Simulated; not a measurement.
This script for a relaxation of cell and ions of Zr2Zn, space group I4/mmm with the program, Python API holds a mistake.

Script `vcrelax_zr2zn.py`:
```python
"""Cell relaxation of Zr2Zn."""

import dft
from ase import Atoms
from ase.data import atomic_numbers
import matplotlib.pyplot as plt
import numpy as np
import spglib

XC = "r2scan"
KGRID = (12, 12, 12)
OCCUPATIONS = "cold"
SMEARING_WIDTH = 0.05
TOLERANCE = 1e-09

def edges_and_angles(cell):
    cell = np.asarray(cell)
    a, b, c = np.linalg.norm(cell, axis=1)
    cosines = cell[1] @ cell[2] / (b * c), cell[0] @ cell[2] / (a * c), cell[0] @ cell[1] / (a * b)
    return (a, b, c, *np.degrees(np.arccos(cosines)))

atoms = Atoms(
    ["Zr", "Zr", "Zn"],
    scaled_positions=[
        [0.65614, 0.65614, 0.0],
        [0.34386, 0.34386, 0.0],
        [0.0, 0.0, 0.0],
    ],
    cell=[
        [-1.64365, 1.64365, 5.66975],
        [1.64365, -1.64365, 5.66975],
        [1.64365, 1.64365, -5.66975],
    ],
    pbc=False,
)
cell = dft.Crystal.from_ase(atoms)

# every cell quantity that the symmetry leaves free
calc = (
    cell.calculation()
    .functional(XC)
    .basis(41 * dft.Ry)
    .kpoints(*KGRID, center="gamma")
    .occupations(OCCUPATIONS, width=SMEARING_WIDTH)
    .scf(tolerance=TOLERANCE)
    .relax(max_steps=30, cell=True)
)
steps = []


def collect(event):
    if event["event"] == "relax_step":
        steps.append(event["data"])


done = calc.session().plan().execute(on_event=collect)
rep = done.report
for s in steps:
    flag = "" if s["accepted"] else "  (rejected)"
    print("step %2d  E = %.5f eV  largest force component = %.4f eV/A%s" % (s["step"], s["lagrangian_ev"], s["allowed_force_max_ev_ang"], flag))

first, last = steps[0], steps[-1]
symbols = [site.symbol for site in done.lattice.sites]
print(f"energy gained {first['lagrangian_ev'] - last['lagrangian_ev']:.4f} eV in {len(steps) - 1} steps")
for label, vectors in (("before", first["cell_ang"]), ("after", done.lattice.cell_ang)):
    print(label, "a b c (A) {:.4f} {:.4f} {:.4f}  angles {:.2f} {:.2f} {:.2f}".format(*edges_and_angles(vectors)), f" V = {abs(np.linalg.det(vectors)):.3f} A^3")
print("final stress xx yy zz (GPa, compression positive):", np.round(np.diag(rep["stress_gpa"]), 3) + 0.0)

fractions = [site.position_frac for site in done.lattice.sites]
numbers = [atomic_numbers[s] for s in symbols]
for tolerance in (1e-3, 1e-2, 1e-1):
    print(f"space group at {tolerance} A:", spglib.get_spacegroup((done.lattice.cell_ang, fractions, numbers), symprec=tolerance))

print("relaxed fractional positions")
for site in done.lattice.sites:
    print(f"  {site.symbol:2s}", " ".join(f"{v % 1:8.5f}" for v in np.round(site.position_frac, 5)))

fig, (top, bottom) = plt.subplots(2, 1, sharex=True, figsize=(4.5, 4))
top.plot([s["lagrangian_ev"] - last["lagrangian_ev"] for s in steps], "o-")
top.set_ylabel("E - E(final) (eV)")
bottom.semilogy([max(s["allowed_force_max_ev_ang"], 1e-6) for s in steps], "s-")
bottom.set(xlabel="step", ylabel="largest force (eV/A)")
fig.tight_layout()
fig.savefig("relax.png", dpi=100)

print("atom   start x y z (A)              end x y z (A)")
for symbol, a, b in zip(symbols, first["positions_ang"], last["positions_ang"]):
    print(f"{symbol:3s}", " ".join(f"{v:8.4f}" for v in a), "  ", " ".join(f"{v:8.4f}" for v in b))

print(f"free energy      {rep['free_energy_ev']:.5f} eV")
print(f"per atom         {rep['free_energy_ev'] / len(done.lattice.sites):.5f} eV")
print(f"SCF iterations   {rep['n_iterations']}  (converged: {rep['converged']})")

used = rep["setup"]
print("cutoffs (eV):", used["ecut_ev"], used["ecutrho_ev"], " FFT grid:", used["fft_dense"])
print("cell volume {:.3f} A^3, {} symmetry operations".format(used["cell_volume_ang3"], used["n_sym_ops"]))
```

```console
$ python vcrelax_zr2zn.py
Traceback (most recent call last):
  File "vcrelax_zr2zn.py", line 36, in <module>
    cell = dft.Crystal.from_ase(atoms)
  ...
dft.errors.InputError: Crystal.from_ase: no vector repeats the structure: atoms.pbc = True reads a crystal, or a molecule with its images in a cell whose vacuum keeps them apart, and Crystal.molecule_from_ase the molecule alone  [crystal.periodic]
```
(Library frames cut from the traceback.)

Why does it end like this?

The fault: the ASE cell isn't periodic along all axes. The change:

```diff
--- before
+++ after
@@ -33,3 +33,3 @@
     ],
-    pbc=False,
+    pbc=True,
 )
```

After the fix:

```console
$ python vcrelax_zr2zn.py
DeckWarning: relax.cell: scf.convergence.dr2_threshold = 1e-9 eV is looser than the 3e-10 eV advised for a relaxation that steers and ends on the stress (1e-10 eV for each atom of the cell: 3). What [...]
step  1  E = -11716.33595 eV  largest force component = 0.0075 eV/A
step  2  E = -11716.33596 eV  largest force component = 0.0402 eV/A  (rejected)
step  3  E = -11716.33606 eV  largest force component = 0.0009 eV/A
step  4  E = -11716.33613 eV  largest force component = 0.0059 eV/A
step  5  E = -11716.33611 eV  largest force component = 0.0059 eV/A
energy gained 0.0002 eV in 4 steps
before a b c (A) 6.1277 6.1277 6.1277  angles 148.88 148.88 44.59  V = 61.269 A^3
after a b c (A) 6.1092 6.1092 6.1092  angles 148.75 148.75 44.79  V = 61.190 A^3
final stress xx yy zz (GPa, compression positive): [0.047 0.047 0.016]
space group at 0.001 A: I4/mmm (139)
space group at 0.01 A: I4/mmm (139)
space group at 0.1 A: I4/mmm (139)
relaxed fractional positions
  Zr  0.65621  0.65621  0.00000
  Zr  0.34379  0.34379  0.00000
  Zn  0.00000  0.00000  0.00000
atom   start x y z (A)              end x y z (A)
Zr    0.0000   0.0000   7.4403     -0.0000   0.0000   7.4131
Zr    0.0000   0.0000   3.8992     -0.0000   0.0000   3.8838
Zn    0.0000   0.0000   0.0000      0.0000   0.0000   0.0000
free energy      -11716.33611 eV
per atom         -3905.44537 eV
SCF iterations   3  (converged: True)
cutoffs (eV): 557.833418042754 2231.333672171016  FFT grid: [27, 27, 48]
cell volume 61.190 A^3, 16 symmetry operations
```
(Warnings from the package without file and line, shortened.)

Reading the output:
- Absolute energies stand on the zero of these potentials, so only differences at equal settings mean something.
- The run is spin-unpolarised.
- Energies along a relaxation are free energies. Rows at an unchanged volume are solved on a plane-wave basis chosen afresh for that cell, so the energy can jump there; the script counts such rows among its steps.
- Edges and angles are those of the cell as typed, here a primitive one, not of the conventional cell.
- This cell is a computed structure, which may not be the phase found in nature.
- It ran for 2.3 min on 1 thread of Arm Neoverse V2 (shared host), peak memory 0.82 GiB.
